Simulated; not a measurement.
# C6H9BClNSi: a spread of methods and bases

Aim: run C6H9BClNSi under a spread of inputs, and see what each costs and gives.

Computed with an electronic-structure code, Gaussian basis. Level: the settings change from run to run.

### 1 The geometry

An earlier PBE0-D4 in a triple-zeta def2 set relaxation fixed the geometry.

19 atoms, charge 0, spin multiplicity 1.

Atoms are counted from 1 here; the program's logs count them from 0.

Bond lengths: B1–N2 1.406 Å, B1–H11 1.196 Å, B1–H12 1.195 Å, N2–Si3 1.743 Å, N2–C5 1.429 Å, Si3–Cl4 2.052 Å, Si3–H13 1.478 Å, Si3–H14 1.474 Å, C5–C6 1.389 Å, C5–C10 1.389 Å, C6–C7 1.385 Å, C6–H15 1.084 Å, C7–C8 1.387 Å, C7–H16 1.084 Å, C8–C9 1.386 Å, C8–H17 1.084 Å, C9–C10 1.386 Å, C9–H18 1.084 Å and more. Angles: N2–B1–H11 118.6°, N2–B1–H12 119.3°, H11–B1–H12 122.0°, B1–N2–Si3 121.0°, B1–N2–C5 121.4°, Si3–N2–C5 117.3°, N2–Si3–Cl4 109.8°, N2–Si3–H13 110.5°, N2–Si3–H14 108.5°, Cl4–Si3–H13 106.5°, Cl4–Si3–H14 109.0°, H13–Si3–H14 112.6°, N2–C5–C6 119.9°, N2–C5–C10 120.4°, C6–C5–C10 119.7°, C5–C6–C7 120.0°, C5–C6–H15 119.2°, C7–C6–H15 120.8° and more.

### 2 PBE0-DH/cc-pVDZ

This run has atoms shaken by 0.08 Å.

Input file in.yaml:

```yaml
crystal:
  periodic: [false, false, false]
  atoms:
    - {symbol: B, position_ang: [2.440940, 0.606469, -0.424853]}
    - {symbol: N, position_ang: [0.993456, 0.482520, -0.810550]}
    - {symbol: Si, position_ang: [0.520655, 1.083857, -2.263847]}
    - {symbol: Cl, position_ang: [-0.688063, 2.702215, -1.924572]}
    - {symbol: C, position_ang: [0.138763, -0.076957, 0.039311]}
    - {symbol: C, position_ang: [-0.063498, 0.590521, 1.389108]}
    - {symbol: C, position_ang: [-1.074459, -0.154631, 2.132036]}
    - {symbol: C, position_ang: [-1.743635, -1.347050, 1.943235]}
    - {symbol: C, position_ang: [-1.382274, -1.843012, 0.640508]}
    - {symbol: C, position_ang: [-0.518365, -1.172321, -0.367297]}
    - {symbol: H, position_ang: [3.259752, 1.181819, -1.173596]}
    - {symbol: H, position_ang: [2.761995, 0.417923, 0.580302]}
    - {symbol: H, position_ang: [-0.320637, 0.270059, -3.046922]}
    - {symbol: H, position_ang: [1.617635, 1.631140, -3.025705]}
    - {symbol: H, position_ang: [0.364610, 1.454911, 1.632470]}
    - {symbol: H, position_ang: [-1.243039, 0.496536, 3.232455]}
    - {symbol: H, position_ang: [-2.583137, -1.704524, 2.458236]}
    - {symbol: H, position_ang: [-2.009057, -2.734161, 0.483594]}
    - {symbol: H, position_ang: [-0.233860, -1.730721, -1.196088]}
basis:
  gaussian: {orbitals: cc-pVDZ}
hamiltonian: {xc: {name: PBE0-DH}}
output: {forces: true}
```

Run with:

```sh
$ dft run in.yaml --threads 4 --pin off --events-out ev --progress --plain --max-ram 66560MiB --backend cpu
```

Output, cut to the lines that bear on the results:

```text
Functional definition: PBE0-DH
  name "PBE0-DH"
  cite "Brémond & Adamo, J. Chem. Phys. 135, 024106 (2011) doi:10.1063/1.3604569"
  cite "Perdew, Burke & Ernzerhof, Phys. Rev. Lett. 77, 3865 (1996) doi:10.1103/PhysRevLett.77.3865"
[...]
1825 factors; integrals over basis functions are off by at most 9.9e-4 eV
[...]
mean field -28909.90338266 eV, -1062.4193534766 hartree, gradient 5.8e-6 eV, S^2 0.000000; 0 other end points of the search recorded, 0 dependent functions left out
18 core orbitals not correlated: weight in the atoms' cores, before any rotation towards them, 1.000 or more for the frozen orbitals, at most 0.000 for the correlated occupied ones
reference -28909.90340657 eV, -1062.4193543551 hartree; 26, 26 occupied and 149, 149 virtual orbitals, 1825 factors
second order -43.48985966 eV of doubles, -0.00000000 eV of singles
[...]
Total energy: -28915.33963903 eV, -1062.6191322131 hartree
Atom 0 at     2.440940     0.606469    -0.424853 Å, force    -2.548217     2.144285    -4.766526 eV/Å
Atom 1 at     0.993456     0.482520    -0.810550 Å, force     7.144712     0.571739     0.672968 eV/Å
Atom 2 at     0.520655     1.083857    -2.263847 Å, force    -0.613635     2.191822    -2.426360 eV/Å
Atom 3 at    -0.688063     2.702215    -1.924572 Å, force    -0.585694     0.775994     0.236366 eV/Å
Atom 4 at     0.138763    -0.076957     0.039311 Å, force    -1.301538     2.321951     5.488149 eV/Å
Atom 5 at    -0.063498     0.590521     1.389108 Å, force    -4.875869    -9.231514    -3.985136 eV/Å
Atom 6 at    -1.074459    -0.154631     2.132036 Å, force     1.966092     5.949475     5.252239 eV/Å
Atom 7 at    -1.743635    -1.347050     1.943235 Å, force     3.141525     1.345341    -5.157784 eV/Å
Atom 8 at    -1.382274    -1.843012     0.640508 Å, force    -1.099285     0.357694     0.175912 eV/Å
Atom 9 at    -0.518365    -1.172321    -0.367297 Å, force    -3.411642    -3.098520     5.095154 eV/Å
Atom 10 at     3.259752     1.181819    -1.173596 Å, force    -0.909174    -0.710499     0.226084 eV/Å
Atom 11 at     2.761995     0.417923     0.580302 Å, force     1.036653    -1.357057     4.093250 eV/Å
Atom 12 at    -0.320637     0.270059    -3.046922 Å, force    -0.838017    -1.318310    -0.835637 eV/Å
Atom 13 at     1.617635     1.631140    -3.025705 Å, force     0.776042     0.008060    -0.342747 eV/Å
Atom 14 at     0.364610     1.454911     1.632470 Å, force     1.774014     3.700781     1.242357 eV/Å
Atom 15 at    -1.243039     0.496536     3.232455 Å, force     0.087697    -2.166758    -3.078968 eV/Å
Atom 16 at    -2.583137    -1.704524     2.458236 Å, force    -0.822167    -0.647661     1.160782 eV/Å
Atom 17 at    -2.009057    -2.734161     0.483594 Å, force     0.774793    -0.096327    -1.145558 eV/Å
Atom 18 at    -0.233860    -1.730721    -1.196088 Å, force     0.303709    -0.740494    -1.904545 eV/Å
Dipole moment:     0.103329    -0.444376     0.076839 e Å
```

Wall time 16 s (4 threads of AMD EPYC 7R13, shared host); peak memory 0.77 GiB.

Largest force 11.175 eV/Å, dipole 2.22 D.

### 3 BHLYP/def2-TZVPP

This run has charge -1, multiplicity 2, D3(BJ) dispersion, high accuracy.

Input file in.yaml:

```yaml
crystal:
  periodic: [false, false, false]
  atoms:
    - {symbol: B, position_ang: [2.433597, 0.628004, -0.401773]}
    - {symbol: N, position_ang: [1.088874, 0.477983, -0.784723]}
    - {symbol: Si, position_ang: [0.507903, 1.120246, -2.297917]}
    - {symbol: Cl, position_ang: [-0.689033, 2.749407, -1.946461]}
    - {symbol: C, position_ang: [0.122000, -0.092632, 0.099202]}
    - {symbol: C, position_ang: [-0.135396, 0.507310, 1.325105]}
    - {symbol: C, position_ang: [-1.070420, -0.045091, 2.184985]}
    - {symbol: C, position_ang: [-1.762737, -1.191037, 1.823227]}
    - {symbol: C, position_ang: [-1.510825, -1.785279, 0.596206]}
    - {symbol: C, position_ang: [-0.572042, -1.239802, -0.265165]}
    - {symbol: H, position_ang: [3.189126, 1.161548, -1.159800]}
    - {symbol: H, position_ang: [2.788916, 0.214458, 0.661718]}
    - {symbol: H, position_ang: [-0.333988, 0.124441, -2.994195]}
    - {symbol: H, position_ang: [1.668761, 1.542232, -3.102654]}
    - {symbol: H, position_ang: [0.399180, 1.410832, 1.593214]}
    - {symbol: H, position_ang: [-1.263516, 0.428401, 3.140618]}
    - {symbol: H, position_ang: [-2.496750, -1.619330, 2.495414]}
    - {symbol: H, position_ang: [-2.042967, -2.684162, 0.307166]}
    - {symbol: H, position_ang: [-0.362283, -1.712029, -1.217766]}
basis:
  gaussian: {orbitals: def2-TZVPP}
total_charge: -1
magnetization: {spin_polarized: true, initial_magnetization: 1}
hamiltonian: {xc: {name: BHLYP}, dispersion: d3bj}
accuracy: high
```

Run with:

```sh
$ dft run in.yaml --threads 4 --pin off --events-out ev --progress --plain --max-ram 66560MiB --backend cuda --devices 0, --max-vram 37GiB
```

Output, cut to the lines that bear on the results:

```text
Functional definition: BHLYP
  name "BHLYP"
  cite "Becke, J. Chem. Phys. 98, 1372 (1993) doi:10.1063/1.464304"
  cite "Becke, Phys. Rev. A 38, 3098 (1988) doi:10.1103/PhysRevA.38.3098"
  cite "Lee, Yang & Parr, Phys. Rev. B 37, 785 (1988) doi:10.1103/PhysRevB.37.785"
[...]
8129 factors; integrals over basis functions are off by at most 2.1e-7 eV
[...]
mean field -28935.65432329 eV, -1063.3656830899 hartree, gradient 4.0e-8 eV, S^2 0.759636; 6 other end points of the search recorded, 0 dependent functions left out
reference -28935.65436315 eV, -1063.3656845546 hartree; 45, 44 occupied and 413, 414 virtual orbitals, 8129 factors
Total energy: -28936.54047002 eV, -1063.3982483815 hartree
```

Wall time 23 s (1 × H100 (card shared with other runs) with 4 threads of AMD EPYC 7R13, shared host); peak host memory 2 GiB.

⟨S²⟩ 0.760.

### 4 B2PLYP/pcseg-2

Set apart from the defaults: atoms shaken by 0.15 Å, density fitting with def2-universal-jkfit, a point charge of -1.00 e beside it, the search for lower states set to off.

Input file in.yaml:

```yaml
crystal:
  periodic: [false, false, false]
  atoms:
    - {symbol: B, position_ang: [2.379901, 0.608413, -0.396762]}
    - {symbol: N, position_ang: [1.084374, 0.490413, -0.918520]}
    - {symbol: Si, position_ang: [0.591006, 0.849024, -2.352320]}
    - {symbol: Cl, position_ang: [-0.817210, 3.116309, -1.905765]}
    - {symbol: C, position_ang: [-0.058327, -0.216519, 0.109746]}
    - {symbol: C, position_ang: [-0.094054, 0.451726, 1.242105]}
    - {symbol: C, position_ang: [-1.017744, -0.193713, 2.207965]}
    - {symbol: C, position_ang: [-1.639333, -1.198319, 1.523162]}
    - {symbol: C, position_ang: [-1.600978, -1.811449, 0.750353]}
    - {symbol: C, position_ang: [-0.542772, -1.078195, -0.321613]}
    - {symbol: H, position_ang: [3.167340, 1.321448, -1.364614]}
    - {symbol: H, position_ang: [2.911700, 0.459823, 0.782321]}
    - {symbol: H, position_ang: [-0.346438, 0.211487, -3.125021]}
    - {symbol: H, position_ang: [1.726758, 1.766023, -2.919609]}
    - {symbol: H, position_ang: [0.546675, 1.411127, 1.889569]}
    - {symbol: H, position_ang: [-1.120680, 0.345805, 3.129200]}
    - {symbol: H, position_ang: [-2.359255, -1.340352, 2.463596]}
    - {symbol: H, position_ang: [-2.013865, -2.865219, 0.465395]}
    - {symbol: H, position_ang: [-0.274774, -1.826501, -1.207153]}
basis:
  gaussian: {orbitals: pcseg-2, fitting: {mean_field: def2-universal-jkfit}, point_charges: [{charge: -1.00, position_ang: [7.785, 0.643, -0.986]}]}
hamiltonian: {xc: {name: B2PLYP}}
scf: {lower_state_search: off}
output: {forces: true}
```

Launched as before.

Output, cut to the lines that bear on the results:

```text
Functional definition: B2PLYP
  name "B2PLYP"
  cite "Grimme, J. Chem. Phys. 124, 034108 (2006) doi:10.1063/1.2148954"
  cite "Becke, Phys. Rev. A 38, 3098 (1988) doi:10.1103/PhysRevA.38.3098"
  cite "Lee, Yang & Parr, Phys. Rev. B 37, 785 (1988) doi:10.1103/PhysRevB.37.785"
[...]
1020 factors; integrals over basis functions are off by at most 1.3e0 eV
[...]
mean field -28894.04564819 eV, -1061.8365924835 hartree, gradient 8.3e-6 eV, S^2 0.000000; 0 other end points of the search recorded, 0 dependent functions left out
18 core orbitals not correlated: weight in the atoms' cores, before any rotation towards them, 1.000 or more for the frozen orbitals, at most 0.000 for the correlated occupied ones
reference -28894.04590850 eV, -1061.8366020497 hartree; 26, 26 occupied and 390, 390 virtual orbitals, 1020 factors
second order -51.74559374 eV of doubles, -0.00000000 eV of singles
[...]
Atom 10 at     3.167340     1.321448    -1.364614 Å, force    -1.327305    -1.893632     2.361972 eV/Å
Atom 11 at     2.911700     0.459823     0.782321 Å, force    -1.387314    -0.202108    -1.951160 eV/Å
Atom 12 at    -0.346438     0.211487    -3.125021 Å, force    -1.373742    -1.380326    -1.018749 eV/Å
Atom 13 at     1.726758     1.766023    -2.919609 Å, force    -1.267633    -1.443945    -0.188616 eV/Å
Atom 14 at     0.546675     1.411127     1.889569 Å, force    -1.657711    -3.018297    -3.320206 eV/Å
Atom 15 at    -1.120680     0.345805     3.129200 Å, force    -0.734877    -0.787783     0.371754 eV/Å
Atom 16 at    -2.359255    -1.340352     2.463596 Å, force    -0.151989    -1.528544    -1.501530 eV/Å
Atom 17 at    -2.013865    -2.865219     0.465395 Å, force     0.578612     2.463616     0.300149 eV/Å
Atom 18 at    -0.274774    -1.826501    -1.207153 Å, force    -0.685535     2.352149     1.778125 eV/Å
Dipole moment:     0.507504    -1.499768     0.460966 e Å
Checks for a lower state left out: starts, cluster_reference, orbital_swaps, neighbouring_geometries, increment
```

Run time: 5.5 s. Hardware: 1 × H100 (card shared with other runs) with 4 threads of AMD EPYC 7R13, shared host; peak host memory 1.8 GiB.

Largest force 58.201 eV/Å, dipole 7.92 D.

### 5 revPBE0/6-31++G**

This run has atoms shaken by 0.08 Å.

Input file in.yaml:

```yaml
crystal:
  periodic: [false, false, false]
  atoms:
    - {symbol: B, position_ang: [2.359520, 0.647114, -0.330287]}
    - {symbol: N, position_ang: [0.886315, 0.454802, -0.896692]}
    - {symbol: Si, position_ang: [0.517116, 1.190709, -2.302736]}
    - {symbol: Cl, position_ang: [-0.824526, 2.859555, -2.007376]}
    - {symbol: C, position_ang: [0.167080, 0.062833, 0.058453]}
    - {symbol: C, position_ang: [-0.101681, 0.478272, 1.432396]}
    - {symbol: C, position_ang: [-1.071620, 0.008510, 2.144481]}
    - {symbol: C, position_ang: [-1.741727, -1.211032, 1.868387]}
    - {symbol: C, position_ang: [-1.446557, -1.686322, 0.662130]}
    - {symbol: C, position_ang: [-0.603189, -1.146312, -0.341595]}
    - {symbol: H, position_ang: [3.300128, 1.075743, -1.186511]}
    - {symbol: H, position_ang: [2.884211, 0.106076, 0.624848]}
    - {symbol: H, position_ang: [-0.150592, 0.002902, -3.099590]}
    - {symbol: H, position_ang: [1.505196, 1.617685, -3.055549]}
    - {symbol: H, position_ang: [0.223497, 1.589580, 1.500096]}
    - {symbol: H, position_ang: [-1.238775, 0.307731, 3.030613]}
    - {symbol: H, position_ang: [-2.537193, -1.659976, 2.387058]}
    - {symbol: H, position_ang: [-2.075954, -2.652743, 0.309024]}
    - {symbol: H, position_ang: [-0.380015, -1.706704, -1.182830]}
basis:
  gaussian: {orbitals: "6-31++G**"}
hamiltonian: {xc: {name: revPBE0}}
output: {forces: true}
```

Run with:

```sh
$ dft run in.yaml --threads 4 --pin off --events-out ev --progress --plain --max-ram 66560MiB --backend cpu
```

Output, cut to the lines that bear on the results:

```text
Functional definition: revPBE0
  name "revPBE0"
  cite "Zhang & Yang, Phys. Rev. Lett. 80, 890 (1998) doi:10.1103/PhysRevLett.80.890"
  cite "Adamo & Barone, J. Chem. Phys. 110, 6158 (1999) doi:10.1063/1.478522"
  cite "Perdew, Burke & Ernzerhof, Phys. Rev. Lett. 77, 3865 (1996) doi:10.1103/PhysRevLett.77.3865"
[...]
2237 factors; integrals over basis functions are off by at most 1.2e-3 eV
[...]
mean field -28925.32922336 eV, -1062.9862426660 hartree, gradient 7.6e-5 eV, S^2 0.000000; 0 other end points of the search recorded, 0 dependent functions left out
[...]
reference -28925.32934232 eV, -1062.9862470378 hartree; 44, 44 occupied and 208, 208 virtual orbitals, 2237 factors
Total energy: -28925.32934232 eV, -1062.9862470378 hartree
Atom 0 at     2.359520     0.647114    -0.330287 Å, force     0.626671    -0.197647    -3.566607 eV/Å
[...]
Atom 9 at    -0.603189    -1.146312    -0.341595 Å, force     0.370603     2.485057     5.056990 eV/Å
Atom 10 at     3.300128     1.075743    -1.186511 Å, force    -1.956085    -0.292292     1.356486 eV/Å
Atom 11 at     2.884211     0.106076     0.624848 Å, force    -1.131506     0.329356    -0.016126 eV/Å
Atom 12 at    -0.150592     0.002902    -3.099590 Å, force     0.082270     1.389823     0.469511 eV/Å
Atom 13 at     1.505196     1.617685    -3.055549 Å, force     3.624348     1.599767    -2.129915 eV/Å
Atom 14 at     0.223497     1.589580     1.500096 Å, force    -0.052289    -1.850985     0.916190 eV/Å
Atom 15 at    -1.238775     0.307731     3.030613 Å, force    -1.289276     3.269856     6.605647 eV/Å
Atom 16 at    -2.537193    -1.659976     2.387058 Å, force    -0.714837    -0.227708     1.292768 eV/Å
Atom 17 at    -2.075954    -2.652743     0.309024 Å, force     1.587961     2.004203     0.787311 eV/Å
Atom 18 at    -0.380015    -1.706704    -1.182830 Å, force     0.271730    -0.723470    -1.911906 eV/Å
Dipole moment:     0.228240    -0.224642     0.118924 e Å
```

Wall time 8.5 s (4 threads of AMD EPYC 7R13, shared host); peak memory 1.1 GiB.

Largest force 12.849 eV/Å, dipole 1.64 D.

### 6 B3LYP/def2-TZVPP

Set apart from the defaults: D4 dispersion.

Input file in.yaml:

```yaml
crystal:
  periodic: [false, false, false]
  atoms:
    - {symbol: B, position_ang: [2.433597, 0.628004, -0.401773]}
    - {symbol: N, position_ang: [1.088874, 0.477983, -0.784723]}
    - {symbol: Si, position_ang: [0.507903, 1.120246, -2.297917]}
    - {symbol: Cl, position_ang: [-0.689033, 2.749407, -1.946461]}
    - {symbol: C, position_ang: [0.122000, -0.092632, 0.099202]}
    - {symbol: C, position_ang: [-0.135396, 0.507310, 1.325105]}
    - {symbol: C, position_ang: [-1.070420, -0.045091, 2.184985]}
    - {symbol: C, position_ang: [-1.762737, -1.191037, 1.823227]}
    - {symbol: C, position_ang: [-1.510825, -1.785279, 0.596206]}
    - {symbol: C, position_ang: [-0.572042, -1.239802, -0.265165]}
    - {symbol: H, position_ang: [3.189126, 1.161548, -1.159800]}
    - {symbol: H, position_ang: [2.788916, 0.214458, 0.661718]}
    - {symbol: H, position_ang: [-0.333988, 0.124441, -2.994195]}
    - {symbol: H, position_ang: [1.668761, 1.542232, -3.102654]}
    - {symbol: H, position_ang: [0.399180, 1.410832, 1.593214]}
    - {symbol: H, position_ang: [-1.263516, 0.428401, 3.140618]}
    - {symbol: H, position_ang: [-2.496750, -1.619330, 2.495414]}
    - {symbol: H, position_ang: [-2.042967, -2.684162, 0.307166]}
    - {symbol: H, position_ang: [-0.362283, -1.712029, -1.217766]}
basis:
  gaussian: {orbitals: def2-TZVPP}
hamiltonian: {xc: {name: B3LYP}, dispersion: d4}
output: {forces: true}
```

Run with:

```sh
$ dft run in.yaml --threads 4 --pin off --events-out ev --progress --plain --max-ram 66560MiB --backend cuda --devices 0, --max-vram 37GiB
```

Output, cut to the lines that bear on the results:

```text
Functional definition: B3LYP
  name "B3LYP"
  cite "Stephens, Devlin, Chabalowski & Frisch, J. Phys. Chem. 98, 11623 (1994) doi:10.1021/j100096a001"
  cite "Becke, Phys. Rev. A 38, 3098 (1988) doi:10.1103/PhysRevA.38.3098"
  cite "Lee, Yang & Parr, Phys. Rev. B 37, 785 (1988) doi:10.1103/PhysRevB.37.785"
  cite "Vosko, Wilk & Nusair, Can. J. Phys. 58, 1200 (1980) doi:10.1139/p80-159"
[...]
2539 factors; their error is unknown
[...]
mean field -28942.90582873 eV, -1063.6321709995 hartree, gradient 1.3e-5 eV, S^2 0.000000; 0 other end points of the search recorded, 0 dependent functions left out
[...]
reference -28942.90620347 eV, -1063.6321847709 hartree; 44, 44 occupied and 414, 414 virtual orbitals, 2539 factors
Total energy: -28943.96003905 eV, -1063.6709125144 hartree
Atom 0 at     2.433597     0.628004    -0.401773 Å, force     0.182548     0.002674     0.057131 eV/Å
[...]
Atom 9 at    -0.572042    -1.239802    -0.265165 Å, force     0.042142    -0.097306    -0.171113 eV/Å
Atom 10 at     3.189126     1.161548    -1.159800 Å, force    -0.070250    -0.063854     0.107934 eV/Å
Atom 11 at     2.788916     0.214458     0.661718 Å, force    -0.021310     0.051461    -0.127737 eV/Å
Atom 12 at    -0.333988     0.124441    -2.994195 Å, force     0.071112     0.071945     0.044058 eV/Å
Atom 13 at     1.668761     1.542232    -3.102654 Å, force    -0.095169    -0.038432     0.046865 eV/Å
Atom 14 at     0.399180     1.410832     1.593214 Å, force    -0.049519    -0.073151    -0.014287 eV/Å
Atom 15 at    -1.263516     0.428401     3.140618 Å, force     0.011813    -0.033322    -0.063442 eV/Å
Atom 16 at    -2.496750    -1.619330     2.495414 Å, force     0.049081     0.028903    -0.045005 eV/Å
Atom 17 at    -2.042967    -2.684162     0.307166 Å, force     0.035121     0.059941     0.021207 eV/Å
Atom 18 at    -0.362283    -1.712029    -1.217766 Å, force    -0.021703     0.033466     0.080562 eV/Å
Dipole moment:    -0.126411    -0.266018     0.046688 e Å
```

It took 4.5 s on 1 × H100 (card shared with other runs) with 4 threads of AMD EPYC 7R13, shared host; peak host memory 1.1 GiB.

Largest force 0.319 eV/Å, dipole 1.43 D.

### 7 BLYP/aug-pcseg-2

in.yaml, as its differences from that of step 6:

```diff
@@ -23,4 +23,4 @@
 basis:
-  gaussian: {orbitals: def2-TZVPP}
-hamiltonian: {xc: {name: B3LYP}, dispersion: d4}
+  gaussian: {orbitals: aug-pcseg-2}
+hamiltonian: {xc: {name: BLYP}}
 output: {forces: true}
```

The command is unchanged.

Output, cut to the lines that bear on the results:

```text
Functional definition: BLYP
  name "BLYP"
  cite "Becke, Phys. Rev. A 38, 3098 (1988) doi:10.1103/PhysRevA.38.3098"
  cite "Lee, Yang & Parr, Phys. Rev. B 37, 785 (1988) doi:10.1103/PhysRevB.37.785"
[...]
2794 factors; their error is unknown
[...]
mean field -28938.30504504 eV, -1063.4630953176 hartree, gradient 5.6e-5 eV, S^2 0.000000; 0 other end points of the search recorded, 5 dependent functions left out
[...]
reference -28938.30563359 eV, -1063.4631169463 hartree; 44, 44 occupied and 626, 626 virtual orbitals, 2794 factors
Total energy: -28938.30563359 eV, -1063.4631169463 hartree
Atom 0 at     2.433597     0.628004    -0.401773 Å, force     0.458307     0.044815     0.096342 eV/Å
Atom 1 at     1.088874     0.477983    -0.784723 Å, force     0.310487     0.054629    -0.101781 eV/Å
Atom 2 at     0.507903     1.120246    -2.297917 Å, force     0.150120    -0.156739    -0.580778 eV/Å
[...]
Atom 9 at    -0.572042    -1.239802    -0.265165 Å, force     0.045845    -0.268671    -0.389758 eV/Å
Atom 10 at     3.189126     1.161548    -1.159800 Å, force     0.017677    -0.010626     0.038519 eV/Å
Atom 11 at     2.788916     0.214458     0.661718 Å, force     0.030933     0.005278    -0.020294 eV/Å
Atom 12 at    -0.333988     0.124441    -2.994195 Å, force    -0.019608    -0.034543    -0.047130 eV/Å
Atom 13 at     1.668761     1.542232    -3.102654 Å, force     0.027216     0.002729    -0.049712 eV/Å
Atom 14 at     0.399180     1.410832     1.593214 Å, force     0.057890     0.114354     0.055669 eV/Å
Atom 15 at    -1.263516     0.428401     3.140618 Å, force    -0.030376     0.067461     0.140325 eV/Å
Atom 16 at    -2.496750    -1.619330     2.495414 Å, force    -0.107354    -0.061546     0.097342 eV/Å
Atom 17 at    -2.042967    -2.684162     0.307166 Å, force    -0.077544    -0.133034    -0.038840 eV/Å
Atom 18 at    -0.362283    -1.712029    -1.217766 Å, force     0.013622    -0.079338    -0.112508 eV/Å
Dipole moment:    -0.139882    -0.267173     0.047793 e Å
```

Wall time 12 s (1 × H100 (card shared with other runs) with 4 threads of AMD EPYC 7R13, shared host); peak host memory 1.8 GiB.

Largest force 0.630 eV/Å, dipole 1.47 D.

(Continued in part 2 of 2.)
